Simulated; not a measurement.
# SrCd2Ge2: element swaps in one structure, part 3 of 3

Aim: put other elements on the sites of SrCd2Ge2 (Ge → Sn, Sr → Be), relax each crystal within the symmetry of the start, and see how size, gap and stability follow.

DFT PBEsol, scalar-relativistic, plane waves, PAW. The steps go on from the part before.

**5. The relaxation (BeCd2Sn2)**

Input file input.yaml:

```yaml
crystal:
  lattice:
    - [-1.9142945911, 1.9142945911, 7.9719881407]
    - [1.9142945911, -1.9142945911, 7.9719881407]
    - [1.9142945911, 1.9142945911, -7.9719881407]
  atoms:
    - { symbol: Be, position: [0.0, 0.0, 0.0] }
    - { symbol: Cd, position: [0.75, 0.25, 0.5] }
    - { symbol: Cd, position: [0.25, 0.75, 0.5] }
    - { symbol: Sn, position: [0.4078309538, 0.4078309538, 0.0] }
    - { symbol: Sn, position: [0.5921690462, 0.5921690462, 0.0] }
basis:
  ecutwfc: 420
kpoints:
  mp_grid: { grid: [14, 14, 14] }
hamiltonian:
  xc: pbesol
scf:
  occupations: { method: gaussian, width: 0.1 }
output:
  forces: true
  stress: true
  eigenvalues: true
relax:
  adjacent_minimum: "off"
  f_tol: 0.01
  max_steps: 60
  cell: { stress_tol: 0.1 }
```

Run with:

```bash
dft run input.yaml --threads 1 --pin off --max-ram 2560MiB --backend cpu --events-out ev --progress --plain --runs-dir out
```

What it wrote:

```text
Warning: RAYON_NUM_THREADS=1 ignored (pool sized by the plan → 1); use --threads N
basis.fft_grid_basis auto: the FFT boxes are laid along the combinations [[1, 0, 1], [0, 1, 1], [0, 0, 1]] of the cell's own vectors, 3.829, 3.829 and 8.419 Å long. The dense box has 27×27×60 points. Along the cell's own vectors, as sized, it would have 60×60×60, 4.94 times as many. Of the 16 symmetry operations that the crystal satisfies within crystal.symmetry.tolerance (time reversal apart; of a slab, those that keep its plane) the dense box along the cell's own vectors carries 16, and the one as laid loses 12 of those. basis.fft_grid_basis: typed keeps the cell's own vectors: state it where this run's energies or levels are differenced outside the engine with another run's, or held beside a run that keeps those vectors.
Engine: dft, aarch64-unknown-linux-gnu
Pseudopotentials: kind: paw
Pseudopotential: Be, paw, valence charge 2, recommended cutoff 420 eV (normal), Be.paw
Pseudopotential: Cd, paw, valence charge 20, recommended cutoff 420 eV (normal), Cd.paw
Pseudopotential: Sn, paw, valence charge 14, recommended cutoff 420 eV (normal), Sn.paw
Functional definition: PBEsol
  exchange = pbesol_x
  correlation = pbesol_c
Crystal: 5 atoms, lattice volume = 116.854 Å³
Basis set: ecut = 420 eV, 2263 PW (Γ), FFT grids on a1+a3, a2+a3, a3, exchange–correlation on 54×54×120 points (8 copies of the dense FFT grid, shifted against one another)
Bands: 42, of which v1, the nominal top of the filled ones, is band 35 counted from 1 (34 counted from 0)
Symmetry: 16 space group operations
Space group: I4/mmm (ITA 139), of the structure as read, at distance tolerance 4.9e-5 Å
k-points: 244 of 2744
Non-local potential: Be, projectors of the file, l = 0: 2, l = 1: 2, l = 2: 1
Non-local potential: Cd, projectors of the file, l = 0: 3, l = 1: 2, l = 2: 2, l = 3: 1
Non-local potential: Sn, projectors of the file, l = 0: 2, l = 1: 2, l = 2: 2, l = 3: 2
PAW form: soft (Blöchl's): semilocal exchange-correlation on the pseudo side does not see the compensation charge
PAW frozen core: Be, regenerated for the run's functional, and the local potential with it (the file was generated under x = pbe(κ = 0.804, μ = 0.2195149727645171), c = pbe(β = 0.06672455060314922))
PAW frozen core: Cd, regenerated for the run's functional, and the local potential with it (the file was generated under x = pbe(κ = 0.804, μ = 0.2195149727645171), c = pbe(β = 0.06672455060314922))
PAW frozen core: Sn, regenerated for the run's functional, and the local potential with it (the file was generated under x = pbe(κ = 0.804, μ = 0.2195149727645171), c = pbe(β = 0.06672455060314922))
PAW one-centre angular grid: Be, 110 points (default); XC on 64 Gauss nodes
PAW one-centre angular grid: Cd, 590 points (default); XC on 64 Gauss nodes
PAW one-centre angular grid: Sn, 590 points (default); XC on 64 Gauss nodes
Initial density: superposition of atomic densities (neutral atoms: chi_scale 0, normalization atom), corrected by the library's trained network
Initial wavefunctions: pseudopotential atomic-orbital guess
Functional: x = pbesol(κ = 0.804, μ = 0.12345679012345678), c = pbesol(β = 0.046)
SCF iter   1: F=—  HF=-28355.491056 eV  |F-HF|=—  |Δ(HF+E_count)|=         —  Δρ=4.79e-3  dr2=6.85e-2  ethr=1.77e-3  ⟨swp⟩=7.4  Hψ=42312  notcnv=0
preconditioner: auto → Kerker (q_TF=auto, 2.505 Å⁻¹)  [metal: Δε(μ)=0.008 eV  Ē_g=15.162 eV  σ=0.100 eV  W_gap=0.04  n_scr=34 (ndim 8)  ℏωp=25.2 eV  f_vac=0.002  D(μ)=2.41/eV (n_scr^D=12)]
SCF iter   2: F=—  HF=-28355.481414 eV  |F-HF|=—  |Δ(HF+E_count)|=   9.64e-3  Δρ=2.14e-3  dr2=2.85e-2  ethr=9.79e-5  ⟨swp⟩=1.0  Hψ=12215  notcnv=0
SCF iter   3: F=—  HF=-28355.477175 eV  |F-HF|=—  |Δ(HF+E_count)|=   4.24e-3  Δρ=5.59e-4  dr2=3.33e-3  ethr=4.07e-5  ⟨swp⟩=1.9  Hψ=10355  notcnv=0
SCF iter   4: F=—  HF=-28355.476745 eV  |F-HF|=—  |Δ(HF+E_count)|=   4.29e-4  Δρ=2.13e-4  dr2=1.16e-4  ethr=4.75e-6  ⟨swp⟩=2.0  Hψ=10671  notcnv=0
SCF iter   5: F=—  HF=-28355.476732 eV  |F-HF|=—  |Δ(HF+E_count)|=   1.37e-5  Δρ=7.17e-5  dr2=9.15e-6  ethr=1.65e-7  ⟨swp⟩=2.0  Hψ=13378  notcnv=0
SCF iter   6: F=—  HF=-28355.476670 eV  |F-HF|=—  |Δ(HF+E_count)|=   6.14e-5  Δρ=2.51e-5  dr2=1.30e-6  ethr=1.31e-8  ⟨swp⟩=2.0  Hψ=16376  notcnv=0
SCF iter   7: F=-28355.476670 eV  HF=-28355.476670 eV  |F-HF|=1.89e-8  |Δ(HF+E_count)|=   2.10e-7  Δρ=6.30e-6  dr2=7.43e-8  ethr=1.43e-10  ⟨swp⟩=8.3  Hψ=48595  notcnv=0
SCF 1 converged in 7 iterations: F = -28355.476670 eV  dr2 = 7.43e-8
relax step   1: F+E_penalty+E_count = -28355.47667004 eV  Δ(F+E_penalty+E_count) = +0.000e0 eV  max|allowed force component| = 8.422e-2 eV/Å  Δτ_max = 0.0000 Å  P = +0.266 GPa  Ω = 116.854 Å³  (7 SCF iters, dr2 threshold 1.00e-7 eV, accepted)
Crystal: 5 atoms, lattice volume = 117.691 Å³
Basis set: ecut = 420 eV, 2287 PW (Γ), FFT grids on a1+a3, a2+a3, a3, exchange–correlation on 54×54×120 points (8 copies of the dense FFT grid, shifted against one another)
Initial density: handed on by an earlier stage of this run
Initial wavefunctions: those handed on with the density
iter 1 solved again at ethr=1.30e-6 eV; its pass at ethr=3.10e-3 eV (dr2=9.12e-4 eV) is discarded
SCF iter   1: F=—  HF=-28355.482143 eV  |F-HF|=—  |Δ(HF+E_count)|=         —  Δρ=6.91e-4  dr2=9.11e-4  ethr=1.30e-6  ⟨swp⟩=2.4  Hψ=55376  notcnv=0
preconditioner: auto → Kerker (q_TF=auto, 2.502 Å⁻¹)  [metal: Δε(μ)=0.011 eV  Ē_g=15.160 eV  σ=0.100 eV  W_gap=0.06  n_scr=34 (ndim 8)  ℏωp=25.2 eV  f_vac=0.000  D(μ)=2.35/eV (n_scr^D=12)]
SCF iter   2: F=—  HF=-28355.482009 eV  |F-HF|=—  |Δ(HF+E_count)|=   1.34e-4  Δρ=4.04e-4  dr2=3.33e-4  ethr=1.30e-6  ⟨swp⟩=1.0  Hψ=10248  notcnv=0
SCF iter   3: F=—  HF=-28355.481873 eV  |F-HF|=—  |Δ(HF+E_count)|=   1.37e-4  Δρ=6.84e-5  dr2=1.35e-5  ethr=4.76e-7  ⟨swp⟩=2.1  Hψ=11759  notcnv=0
SCF iter   4: F=—  HF=-28355.481871 eV  |F-HF|=—  |Δ(HF+E_count)|=   1.23e-6  Δρ=3.11e-5  dr2=1.75e-6  ethr=1.92e-8  ⟨swp⟩=2.1  Hψ=14526  notcnv=0
SCF iter   5: F=-28355.481871 eV  HF=-28355.481871 eV  |F-HF|=1.24e-7  |Δ(HF+E_count)|=   3.87e-7  Δρ=1.10e-5  dr2=1.72e-7  ethr=7.14e-10  ⟨swp⟩=7.0  Hψ=42896  notcnv=0
SCF 2 converged in 5 iterations: F = -28355.481871 eV  dr2 = 1.72e-7
relax step   2: F+E_penalty+E_count = -28355.48187090 eV  Δ(F+E_penalty+E_count) = -5.201e-3 eV  max|allowed force component| = 7.617e-3 eV/Å  Δτ_max = 0.0170 Å  P = -0.098 GPa  Ω = 117.691 Å³  energy of the carried Pulay correction = -1.684e-4 eV  (5 SCF iters, dr2 threshold 5.00e-7 eV, accepted)
Crystal: 5 atoms, lattice volume = 117.493 Å³
iter 1 solved again at ethr=2.59e-6 eV; its pass at ethr=3.10e-3 eV (dr2=1.81e-3 eV) is discarded
SCF iter   1: F=—  HF=-28355.486012 eV  |F-HF|=—  |Δ(HF+E_count)|=         —  Δρ=9.53e-4  dr2=1.92e-3  ethr=2.59e-6  ⟨swp⟩=2.0  Hψ=53289  notcnv=0
preconditioner: auto → Kerker (q_TF=auto, 2.503 Å⁻¹)  [metal: Δε(μ)=0.008 eV  Ē_g=15.172 eV  σ=0.100 eV  W_gap=0.04  n_scr=34 (ndim 8)  ℏωp=25.2 eV  f_vac=0.000  D(μ)=2.46/eV (n_scr^D=12)]
SCF iter   2: F=—  HF=-28355.485745 eV  |F-HF|=—  |Δ(HF+E_count)|=   2.67e-4  Δρ=6.00e-4  dr2=8.20e-4  ethr=2.59e-6  ⟨swp⟩=1.0  Hψ=10249  notcnv=0
SCF iter   3: F=—  HF=-28355.485546 eV  |F-HF|=—  |Δ(HF+E_count)|=   1.99e-4  Δρ=8.17e-5  dr2=1.60e-5  ethr=1.17e-6  ⟨swp⟩=2.3  Hψ=14655  notcnv=0
SCF iter   4: F=—  HF=-28355.485455 eV  |F-HF|=—  |Δ(HF+E_count)|=   9.13e-5  Δρ=3.03e-5  dr2=1.93e-6  ethr=2.28e-8  ⟨swp⟩=2.0  Hψ=11433  notcnv=0
SCF iter   5: F=-28355.485455 eV  HF=-28355.485455 eV  |F-HF|=6.29e-8  |Δ(HF+E_count)|=   3.25e-7  Δρ=7.97e-6  dr2=1.21e-7  ethr=4.30e-10  ⟨swp⟩=7.1  Hψ=45190  notcnv=0
SCF 3 converged in 5 iterations: F = -28355.485455 eV  dr2 = 1.21e-7
relax step   3: F+E_penalty+E_count = -28355.48545465 eV  Δ(F+E_penalty+E_count) = -3.584e-3 eV  max|allowed force component| = 3.903e-2 eV/Å  Δτ_max = 0.0193 Å  P = +0.071 GPa  Ω = 117.493 Å³  energy of the carried Pulay correction = -1.288e-4 eV  (5 SCF iters, dr2 threshold 3.01e-7 eV, accepted)
Crystal: 5 atoms, lattice volume = 117.621 Å³
iter 1 solved again at ethr=3.24e-8 eV; its pass at ethr=3.10e-3 eV (dr2=2.27e-5 eV) is discarded
SCF iter   1: F=—  HF=-28355.485727 eV  |F-HF|=—  |Δ(HF+E_count)|=         —  Δρ=1.03e-4  dr2=2.23e-5  ethr=3.24e-8  ⟨swp⟩=3.0  Hψ=48197  notcnv=0
preconditioner: auto → Kerker (q_TF=auto, 2.502 Å⁻¹)  [metal: Δε(μ)=0.004 eV  Ē_g=15.173 eV  σ=0.100 eV  W_gap=0.02  n_scr=34 (ndim 8)  ℏωp=25.2 eV  f_vac=0.000  D(μ)=2.48/eV (n_scr^D=12)]
SCF iter   2: F=—  HF=-28355.485659 eV  |F-HF|=—  |Δ(HF+E_count)|=   6.72e-5  Δρ=6.51e-5  dr2=1.01e-5  ethr=3.19e-8  ⟨swp⟩=1.0  Hψ=10249  notcnv=0
SCF iter   3: F=—  HF=-28355.485658 eV  |F-HF|=—  |Δ(HF+E_count)|=   1.60e-6  Δρ=1.01e-5  dr2=3.82e-7  ethr=1.44e-8  ⟨swp⟩=1.9  Hψ=10838  notcnv=0
SCF iter   4: F=-28355.485658 eV  HF=-28355.485658 eV  |F-HF|=4.26e-8  |Δ(HF+E_count)|=   5.94e-8  Δρ=4.70e-6  dr2=5.60e-8  ethr=1.36e-10  ⟨swp⟩=6.6  Hψ=39726  notcnv=0
SCF 4 converged in 4 iterations: F = -28355.485658 eV  dr2 = 5.60e-8
relax step   4: F+E_penalty+E_count = -28355.48565767 eV  Δ(F+E_penalty+E_count) = -2.030e-4 eV  max|allowed force component| = 9.813e-3 eV/Å  Δτ_max = 0.0032 Å  P = +0.011 GPa  Ω = 117.621 Å³  energy of the carried Pulay correction = -1.545e-4 eV  (4 SCF iters, dr2 threshold 9.52e-8 eV, accepted)
Initial wavefunctions: pseudopotential atomic-orbital guess (no wavefunctions were taken with the density)
iter 1 solved again at ethr=2.02e-7 eV; its pass at ethr=3.10e-3 eV (dr2=1.41e-4 eV) is discarded
SCF iter   1: F=—  HF=-28355.485886 eV  |F-HF|=—  |Δ(HF+E_count)|=         —  Δρ=3.05e-5  dr2=2.28e-7  ethr=2.02e-7  ⟨swp⟩=3.0  Hψ=66182  notcnv=0
preconditioner: auto → Kerker (q_TF=auto, 2.502 Å⁻¹)  [metal: Δε(μ)=0.004 eV  Ē_g=15.172 eV  σ=0.100 eV  W_gap=0.02  n_scr=34 (ndim 8)  ℏωp=25.2 eV  f_vac=0.000  D(μ)=2.48/eV (n_scr^D=12)]
SCF iter   2: F=—  HF=-28355.485820 eV  |F-HF|=—  |Δ(HF+E_count)|=   6.63e-5  Δρ=1.61e-5  dr2=7.46e-8  ethr=3.26e-10  ⟨swp⟩=2.2  Hψ=17005  notcnv=0
SCF iter   3: F=—  HF=-28355.485820 eV  |F-HF|=—  |Δ(HF+E_count)|=   5.42e-8  Δρ=1.49e-6  dr2=4.37e-9  ethr=1.07e-10  ⟨swp⟩=2.1  Hψ=14493  notcnv=0
SCF iter   4: F=—  HF=-28355.485820 eV  |F-HF|=—  |Δ(HF+E_count)|=  9.46e-11  Δρ=5.34e-7  dr2=1.22e-9  ethr=6.24e-12  ⟨swp⟩=2.7  Hψ=18266  notcnv=0
SCF iter   5: F=-28355.485820 eV  HF=-28355.485820 eV  |F-HF|=3.64e-11  |Δ(HF+E_count)|=  1.60e-10  Δρ=1.56e-7  dr2=5.56e-11  ethr=1.00e-12  ⟨swp⟩=4.1  Hψ=36456  notcnv=0
SCF 5 converged in 5 iterations: F = -28355.485820 eV  dr2 = 5.56e-11
relax step   5: F+E_penalty+E_count = -28355.48581986 eV  Δ(F+E_penalty+E_count) = -1.622e-4 eV  max|allowed force component| = 9.631e-3 eV/Å  Δτ_max = 0.0000 Å  P = +0.010 GPa  Ω = 117.621 Å³  stress off target by 4.66e-2 GPa  SCF on the basis re-selected at this cell (its energy is not comparable with the rows above)  (5 SCF iters)
basis re-selected at this cell: Δ(F+E_penalty+E_count) = -1.622e-4 eV, ΔP = -0.001 GPa vs the last step (what re-selecting the basis moved, of the pressure what is left beyond the Pulay correction that the steps carried, after the strain that the cell walked since its last selection, with what the two solves' SCF thresholds leave and, on support functions, any second-order correction that the steps lacked; it is no measure of the basis error at this ecutwfc). This SCF's stress stands 4.66e-2 GPa from its target on what of the cell is left free (relax.cell.stress_tol is 1.00e-1 GPa) and its largest allowed force component is 9.63e-3 eV/Å (relax.f_tol is 1.00e-2 eV/Å): within both
SCF converged after 5 iterations
Free energy (F): -28355.485820 eV
Harris-Foulkes:  -28355.485820 eV  (|F-HF|=3.64e-11)
Internal energy: -28355.473443 eV  (E = F + TS)
E sigma→0 (E₀):  -28355.479631 eV
Entropy (-TS):   -0.012377 eV (-2.475 meV/atom)
Fermi energy:    10.448054 eV
--- Per-component energies (eV) ---
  E_band       = -1115.916734
  E_kinetic    = 1398.404929
  E_local      = -11416.305886  (includes V_loc(G=0)·N_el)
  E_nonlocal   = 12.619729
  E_hartree    = 5662.950240
  E_xc         = -1128.299213
  E_vxc        = -655.683115  (∫ρ·V_xc dr)
  E_paw        = -16209.223791  (= ΣΔE_a)
  E_vpaw       = -1780.852999  (= ΣTr[D̂ρ^β])
  E_aug_tail   = 0.000024  (compensation charges beyond the density's cutoff)
  E_ewald      = -6676.882604
  E_core_change = 1.263130  (= ΣΔE_core)
  E_smearing   = -0.012377  (= −TS)
  E_closure    = -0.000000  (closes the sum)
  Σ components = -28355.485820   (vs F -28355.485820, Δ=0.00e0)
--- Forces (eV/Å), atoms counted from 1 ---
  atom   1  Be     0.00000000     0.00000000     0.00000000
  atom   2  Cd     0.00000000    -0.00000000     0.00000000
  atom   3  Cd     0.00000000    -0.00000000     0.00000000
  atom   4  Sn    -0.00000000     0.00000000    -0.00963132
  atom   5  Sn    -0.00000000     0.00000000     0.00963132
  max |Σ_I F_I| component: 6.94e-18 eV/Å
--- Stress (GPa, compression-positive) ---
       -0.007844      -0.000000       0.000000
       -0.000000      -0.007844      -0.000000
        0.000000      -0.000000       0.046620
  P = ⅓ Tr σ = 0.0103 GPa (0.103 kbar)
--- Band table (eV; the first three rows and the last of 244) ---
  k-point 0: bands = ["-92.6362", "-92.6159", "-53.7905", "-53.7905", "-53.6742", "-53.6724", "-53.6724", "-53.6520", "-11.0230", "-10.9030", "-10.9030", "-10.8691", "-10.8574", "-10.8220", "-10.8161", "-10.8161", "-10.8124", "-10.7830", "-0.1884", "0.0641", "0.2903", "0.5509", "0.9926", "0.9926", "1.9227", "1.9227", "1.9393", "2.2860", "2.8354", "2.9354", "3.4348", "10.1451", "10.4457", "10.9999", "10.9999", "12.0573", "12.0573", "12.6862", "14.3547", "15.0183", "15.2986", "15.4860"]
  k-point 1: bands = ["-92.6357", "-92.6164", "-53.7911", "-53.7842", "-53.6788", "-53.6736", "-53.6718", "-53.6525", "-11.0219", "-10.9039", "-10.9038", "-10.8656", "-10.8541", "-10.8235", "-10.8167", "-10.8167", "-10.8136", "-10.7816", "-0.1378", "0.1212", "0.3692", "0.6218", "0.9875", "1.0378", "1.8142", "1.9131", "1.9279", "2.2456", "2.8173", "2.9784", "3.5194", "10.0304", "10.2670", "10.5920", "10.9134", "11.5049", "11.5266", "13.3773", "14.3554", "15.1056", "15.4547", "15.6878"]
  k-point 2: bands = ["-92.6343", "-92.6178", "-53.7928", "-53.7665", "-53.6970", "-53.6721", "-53.6705", "-53.6541", "-11.0189", "-10.9063", "-10.9060", "-10.8558", "-10.8448", "-10.8275", "-10.8183", "-10.8183", "-10.8172", "-10.7777", "-0.0312", "0.2866", "0.6049", "0.7861", "1.0452", "1.1671", "1.5762", "1.8143", "1.9421", "2.1340", "2.5189", "3.3309", "3.7799", "9.2033", "9.7635", "10.3569", "10.6205", "10.8321", "11.0030", "13.5717", "14.3956", "14.5753", "15.2407", "15.3588"]
  k-point 243: bands = ["-92.6362", "-92.6159", "-53.7905", "-53.7905", "-53.6742", "-53.6723", "-53.6723", "-53.6520", "-11.0225", "-10.9026", "-10.9026", "-10.8695", "-10.8570", "-10.8220", "-10.8165", "-10.8165", "-10.8124", "-10.7834", "-0.1884", "0.0512", "0.3031", "0.9399", "0.9933", "0.9933", "1.4908", "1.9226", "1.9226", "1.9393", "2.2860", "2.9354", "5.8767", "6.5973", "10.6893", "10.6893", "12.2593", "13.3048", "13.3048", "13.4969", "13.7867", "13.7867", "14.7395", "15.8283"]
--- Relaxed structure (4 steps of the walk, 4 accepted, 1 SCFs on fresh bases) ---
  F+E_penalty+E_count = -28355.48581986 eV   max|allowed force component| = 9.631e-3 eV/Å   (the final SCF, on the basis selected at the relaxed cell)
  cell:  # Å, volume = 117.6211 Å³
    - [-1.8977280889916035, 1.8977280889916035, 8.165023103696885]
    - [1.8977280889916035, -1.8977280889916035, 8.165023103696885]
    - [1.8977280889916035, 1.8977280889916035, -8.165023103696885]
  atoms:
    - { symbol: Be, position: [4.896053220426759e-20, 4.896053220426767e-20, 8.881783592421688e-35] }
    - { symbol: Cd, position: [0.75, 0.25, 0.5] }
    - { symbol: Cd, position: [0.25, 0.75, 0.5] }
    - { symbol: Sn, position: [0.40990744138755525, 0.40990744138755525, 6.677417550503192e-35] }
    - { symbol: Sn, position: [0.5900925586124447, 0.5900925586124447, 3.3150520073522834e-35] }
```

Wall time 5.7 min (1 thread of Arm Neoverse V1, shared host); peak memory 0.99 GiB.

The steps of the relaxation:

```csv
step,E - E(step 1) (eV/cell),largest force component (eV/Å),pressure (GPa),volume (Å³)
1,0.0000,0.0842,0.27,116.85
2,-0.0052,0.0076,-0.10,117.69
3,-0.0088,0.0390,0.07,117.49
4,-0.0090,0.0098,0.01,117.62
5,-0.0092,0.0096,0.01,117.62
```

Step 1 is the start. Step 5 repeats the geometry before it on a plane-wave basis chosen anew for that cell, so its energy need not be comparable with the rows above.

Lengths and angles in the start's conventional setting:

|  | before | after | change |
| --- | --- | --- | --- |
| a (Å) | 3.829 | 3.795 | -0.9 % |
| b (Å) | 3.829 | 3.795 | -0.9 % |
| c (Å) | 15.944 | 16.330 | +2.4 % |
| volume (Å³/atom) | 23.37 | 23.52 | +0.7 % |
| shortest distance (Å) | 2.707 | 2.684 | -0.9 % |
| space group (0.01 Å) | I4/mmm | I4/mmm | same |

Forces and stress were held to the start's 16 operations: a distortion of lower symmetry was not tested.

**6. The crystals compared**

Lengths are those of the vectors of the cell that was run:

| swap | formula | volume (Å³/atom) | a (Å) | b (Å) | c (Å) | gap (eV) | space group | ΔH_f (eV/atom) |
| --- | --- | --- | --- | --- | --- | --- | --- | --- |
| none | SrCd2Ge2 | 23.23 | 6.636 | 6.636 | 6.636 | metal | I4/mmm (139) | -0.347 |
| Cd → Zn | SrZn2Ge2 | 19.80 | 6.064 | 6.064 | 6.064 | metal | I4/mmm (139) | -0.397 |
| Ge → C | SrCd2C2 | 19.98 | 6.978 | 6.978 | 6.978 | metal | I4/mmm (139) | 0.371 |
| Sr → Sn | Cd2SnGe2 | 22.72 | 6.513 | 6.513 | 6.513 | metal | I4/mmm (139) | 0.184 |
| Ge → Sn, Sr → Be | BeCd2Sn2 | 23.52 | 8.595 | 8.595 | 8.595 | metal | I4/mmm (139) | 0.510 |

Lengths are those of the computed cell. Formation energies count from the elements' standard states in the same functional (gases as molecules), at zero temperature and without zero-point motion. Rows of earlier swaps come from the sessions before.

**7. Outcome**

This closing draws on all 3 parts.

| quantity | value |
| --- | --- |
| Ge → Sn, Sr → Be (BeCd2Sn2) | 23.52 Å³/atom, gap none (metal), ΔH_f +0.51 eV/atom |

**Reading.** Per atom and against the relaxed parent, BeCd2Sn2 is the largest of the new crystals (+1.3 %) and SrZn2Ge2 the smallest (-14.7 %). All of them are metals at this level. SrZn2Ge2 has the lowest formation energy in this structure (-0.40 eV/atom). SrCd2C2, Cd2SnGe2 and BeCd2Sn2 lie above the elements, so they would not form from them in this structure. A negative value alone does not show stability: other structures and competing compounds were not computed.
